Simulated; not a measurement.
**GaIr: response to strain**

Aim: deform GaIr (equal xy, yz and zx engineering shear strains of -1 %) and compute stress, forces and field gradients with LAPW, PAW and all-electron datasets made for the crystal.

Method: DFT PBEsol, scalar-relativistic.

### 1 Starting point

It takes space group Pm-3m (No. 221, cubic). The conventional cell has a = 3.004 Å, b = 3.004 Å, c = 3.004 Å, α = 90.00°, β = 90.00°, γ = 90.00°. Ga (site symmetry m-3m) has 8 Ir at 2.60 Å as nearest neighbours. Ir (site symmetry m-3m) is surrounded by 8 Ga at 2.60 Å.

As a file:

```
CELL_PARAMETERS angstrom
3.00400 0.00000 0.00000
0.00000 3.00400 0.00000
0.00000 0.00000 3.00400
ATOMIC_POSITIONS crystal
Ga 0.00000 0.00000 0.00000
Ir 0.50000 0.50000 0.50000
```

Atoms are numbered in the order of the input: Ga1, Ir2.

### 2 After the deformation

Space group Pm-3m before, R-3m after.

### 3 Full-potential LAPW

The input, input.yaml:

```yaml
crystal:
  lattice:
    - [3.004, -0.01502, -0.01502]
    - [-0.01502, 3.004, -0.01502]
    - [-0.01502, -0.01502, 3.004]
  atoms:
    - { symbol: Ga, position: [0.0, 0.0, 0.0] }
    - { symbol: Ir, position: [0.5, 0.5, 0.5] }
kpoints:
  mp_grid: { grid: [12, 12, 12] }
  band_path:
    path:
      - [0.0, 0.0, 0.0]
      - [0.5, 0.0, 0.0]
      - [0.5, -0.5, 0.5]
      - [0.4901240068, -0.5098759932, 0.4901240068]
      - [0.4901240068, 0.4901240068, 0.4901240068]
      - [0.0, 0.0, 0.0]
      - [0.5, -0.5, 0.0]
    npoints: 5
scf:
  occupations: { method: fermi_dirac, width: 0.05 }
hamiltonian:
  xc: pbesol
  pseudopotentials: { kind: all_electron, lapw: { basis_error: 0.00025 } }
output:
  forces: true
  stress: true
  eigenvalues: true
```

On the command line:

```console
$ dft run input.yaml --threads 1 --pin off --max-ram 3072MiB --backend cpu --events-out ev --progress --plain --runs-dir out
```

Output, cut to the lines that bear on the results:

```text
LAPW: plane waves up to 9.595 Å⁻¹, error target 2.5e-4 eV per atom; small_component_spin mean_spin; Ga in spheres of 1.257 Å, 21 of its electrons in bands, Dirac shells []; Ir in spheres of 1.319 Å, 47 of its electrons in bands, Dirac shells []
[...]
Pseudopotentials: kind: all_electron
Pseudopotential: Ga, LAPW, valence charge 21, Koelling and Harmon's equation, gaussian nucleus
Pseudopotential: Ir, LAPW, valence charge 47, Koelling and Harmon's equation, gaussian nucleus
Functional definition: PBEsol
[...]
Crystal: 2 atoms, lattice volume = 27.106 Å³
Basis set: ecut = 350.7679693250378 eV, 425 PW (Γ), exchange–correlation at level 2
Bands: 41, of which v1, the nominal top of the filled ones, is band 34 counted from 1 (33 counted from 0)
Symmetry: 12 space group operations
Space group: R-3m (ITA 166), of the structure as read, at distance tolerance 3.0e-5 Å
k-points: 189 of 1728
[...]
SCF iter   1: F=—  HF=-537750.829655 eV  |F-HF|=—  |Δ(HF+E_count)|=         —  Δρ=3.00e-2  dr2=3.56e-1  ethr=5.23e-4  ⟨swp⟩=2.6  Hψ=47444  notcnv=0
[...]
the basis was enlarged: its passes take 525.8 KiB over the memory plan, 1 of 1 planned eigensolver slots
[...]
SCF iter  10: F=-537750.562882 eV  HF=-537750.562882 eV  |F-HF|=3.26e-8  |Δ(HF+E_count)|=   2.98e-8  Δρ=1.27e-5  dr2=4.83e-8  ethr=3.82e-10  ⟨swp⟩=2.0  Hψ=22367  notcnv=0
[...]
NSCF: frozen V_eff on 31 k-points
SCF converged after 10 iterations
Free energy (F): -537750.562882 eV
[...]
E sigma→0 (E₀):  -537750.560444 eV
Entropy (-TS):   -0.004877 eV (-2.439 meV/atom)
Fermi energy:    25.659417 eV
[...]
--- Forces (eV/Å), atoms counted from 1 ---
  atom   1  Ga    -0.00000000    -0.00000000    -0.00000000
  atom   2  Ir    -0.00000000     0.00000000    -0.00000000
[...]
--- Stress (GPa, compression-positive) ---
        4.133402       0.839712       0.839712
        0.839712       4.133402       0.839712
        0.839712       0.839712       4.133402
  P = ⅓ Tr σ = 4.1334 GPa (41.334 kbar)
--- Band table (eV; the first three rows and the last of 189) ---
[...]
```

It took 83 s on 1 thread of Arm Neoverse V2, shared host; peak memory 0.98 GiB.

This run gives: pressure 4.13 GPa; no gap.

### 4 PAW on the default files

The input, input.yaml:

```yaml
crystal:
  lattice:
    - [3.004, -0.01502, -0.01502]
    - [-0.01502, 3.004, -0.01502]
    - [-0.01502, -0.01502, 3.004]
  atoms:
    - { symbol: Ga, position: [0.0, 0.0, 0.0] }
    - { symbol: Ir, position: [0.5, 0.5, 0.5] }
kpoints:
  mp_grid: { grid: [12, 12, 12] }
scf:
  occupations: { method: fermi_dirac, width: 0.05 }
hamiltonian:
  xc: pbesol
  pseudopotentials: { kind: paw }
output:
  forces: true
  stress: true
  eigenvalues: true
  efg: { contact_densities: true }
```

On the command line:

```console
$ dft run input.yaml --threads 1 --pin off --max-ram 3072MiB --backend cpu --events-out ev --progress --plain --runs-dir out
```

Output, cut to the lines that bear on the results:

```text
Ir: output.efg is read without spin–orbit coupling, which moves field gradients at and beside such atoms by some per cent and up to a factor of two; PAW files take it under magnetization.noncollinear and magnetization.spin_orbit
[...]
Pseudopotentials: kind: paw
Pseudopotential: Ga, paw, valence charge 13, recommended cutoff 420 eV (normal)
Pseudopotential: Ir, paw, valence charge 17, recommended cutoff 420 eV (normal)
Functional definition: PBEsol
[...]
Crystal: 2 atoms, lattice volume = 27.106 Å³
Basis set: ecut = 420 eV, 503 PW (Γ), exchange–correlation on 48×48×48 points (8 copies of the dense FFT grid, shifted against one another)
Bands: 19, of which v1, the nominal top of the filled ones, is band 15 counted from 1 (14 counted from 0)
Symmetry: 12 space group operations
Space group: R-3m (ITA 166), of the structure as read, at distance tolerance 3.0e-5 Å
k-points: 189 of 1728
[...]
  atom   1  Ga     0.00000000     0.00000000     0.00000000
  atom   2  Ir    -0.00000000    -0.00000000     0.00000000
[...]
--- Stress (GPa, compression-positive) ---
        4.082238       0.840016       0.840016
        0.840016       4.082238       0.840016
        0.840016       0.840016       4.082238
  P = ⅓ Tr σ = 4.0822 GPa (40.822 kbar)
--- PAW observables at the nuclei: V_zz in 10²¹ V/m², potentials from the cell's mean, atoms counted from 1 ---
  atom   1  Ga V_zz =    -1.039365   η = 0.0000   by run symmetry: allowed
            electrostatic potential = -4146.491188 V   contact ρ = 187038.038783 e/Å³
  atom   2  Ir V_zz =    -0.750500   η = 0.0000   by run symmetry: allowed
            electrostatic potential = -15792.285023 V   contact ρ = 11151978.092653 e/Å³
--- Band table (eV; the first three rows and the last of 189) ---
  k-point 0: bands = ["-71.6044", "-28.4613", "-28.4473", "-28.4473", "5.3498", "5.3498", "5.6109", "5.6223", "5.6223", "7.9000", "15.6828", "15.6828", "19.4570", "19.5018", "19.5018", "24.7161", "24.7636", "24.7636", "30.4275"]
[...]
```

Run time: 5.9 s. Hardware: 1 thread of Arm Neoverse V2, shared host; peak memory 0.43 GiB.

Result: pressure 4.08 GPa; no gap; Vzz Ga1 -1.04 (η = 0.00), Ir2 -0.75 (η = 0.00) (10²¹ V/m²).

### 5 Datasets made for this crystal

Changes to input.yaml since step 4:

```diff
@@ -14,3 +14,3 @@
   xc: pbesol
-  pseudopotentials: { kind: paw }
+  pseudopotentials: { kind: all_electron, datasets: crystal }
 output:
```

On the command line:

```console
$ dft run input.yaml --threads 1 --pin off --max-ram 3072MiB --backend cpu --events-out ev --progress --plain --runs-dir out
```

Output, cut to the lines that bear on the results:

```text
[...]
band count auto-derived: 24 (N_el = 38.0; filled up to band 19; 23 by the electrons, moments and atoms)
Ir: output.efg is read without spin–orbit coupling, which moves field gradients at and beside such atoms by some per cent and up to a factor of two; PAW files take it under magnetization.noncollinear and magnetization.spin_orbit
[...]
Pseudopotentials: kind: all_electron
Pseudopotential: Ga, paw, valence charge 21, recommended cutoff 320 eV (normal), Koelling and Harmon's equation, gaussian nucleus
Pseudopotential: Ir, paw, valence charge 31, recommended cutoff 320 eV (normal), Koelling and Harmon's equation, gaussian nucleus
Functional definition: PBEsol
[...]
Crystal: 2 atoms, lattice volume = 27.106 Å³
Basis set: ecut = 320 eV, 359 PW (Γ), exchange–correlation on 36×36×36 points (8 copies of the dense FFT grid, shifted against one another)
[...]
--- Forces (eV/Å), atoms counted from 1 ---
  atom   1  Ga     0.00000000    -0.00000000     0.00000000
  atom   2  Ir    -0.00000000    -0.00000000     0.00000000
[...]
--- Stress (GPa, compression-positive) ---
        4.136872       0.839658       0.839658
        0.839658       4.136872       0.839658
        0.839658       0.839658       4.136872
  P = ⅓ Tr σ = 4.1369 GPa (41.369 kbar)
  It holds what live shells' own plane waves past their cutoff add
--- PAW observables at the nuclei: V_zz in 10²¹ V/m², potentials from the cell's mean, atoms counted from 1 ---
  atom   1  Ga V_zz =    -1.035464   η = 0.0000   by run symmetry: allowed
            electrostatic potential = -4144.780339 V   contact ρ = 187106.042470 e/Å³
  atom   2  Ir V_zz =    -0.737908   η = 0.0000   by run symmetry: allowed
            electrostatic potential = -15789.277238 V   contact ρ = 11145612.353984 e/Å³
--- Band table (eV; the first three rows and the last of 189) ---
[... band rows left out ...]
[...]
```

Run time: 48 s. Hardware: 1 thread of Arm Neoverse V2, shared host; peak memory 1.1 GiB.

Read from it: pressure 4.14 GPa; no gap; Vzz Ga1 -1.04 (η = 0.00), Ir2 -0.74 (η = 0.00) (10²¹ V/m²).

### 6 Side by side

Stress (GPa, compression positive):

| method | xx | yy | zz | yz | xz | xy |
| --- | --- | --- | --- | --- | --- | --- |
| LAPW | 4.13 | 4.13 | 4.13 | 0.84 | 0.84 | 0.84 |
| PAW | 4.08 | 4.08 | 4.08 | 0.84 | 0.84 | 0.84 |
| crystal datasets | 4.14 | 4.14 | 4.14 | 0.84 | 0.84 | 0.84 |

| method | pressure (GPa) | Vzz Ga1 (10²¹ V/m²) | Vzz Ir2 (10²¹ V/m²) | SCF cycles, all passes |
| --- | --- | --- | --- | --- |
| LAPW | 4.13 | – | – | 10 |
| PAW | 4.08 | -1.04 | -0.75 | 6 |
| crystal datasets | 4.14 | -1.04 | -0.74 | 10 |

### 7 Summary of results

```
                                 quantity                                           value
                                 pressure  LAPW 4.13, PAW 4.08, crystal datasets 4.14 GPa
largest shear or deviatoric stress (LAPW)                                        0.84 GPa
```

What this shows: The largest part of the stress beyond the pressure is 0.84 GPa in size; the atoms are carried along and not relaxed. No run of the undeformed cell stands beside it, so the pressure holds what the given cell had before the change. PAW: stress within 0.05 GPa of LAPW. Crystal datasets: stress within 0.01 GPa of LAPW. Spin-orbit coupling is left out, though the cell holds Ir; in elements this heavy it can shift bands and gaps by tenths of an eV.
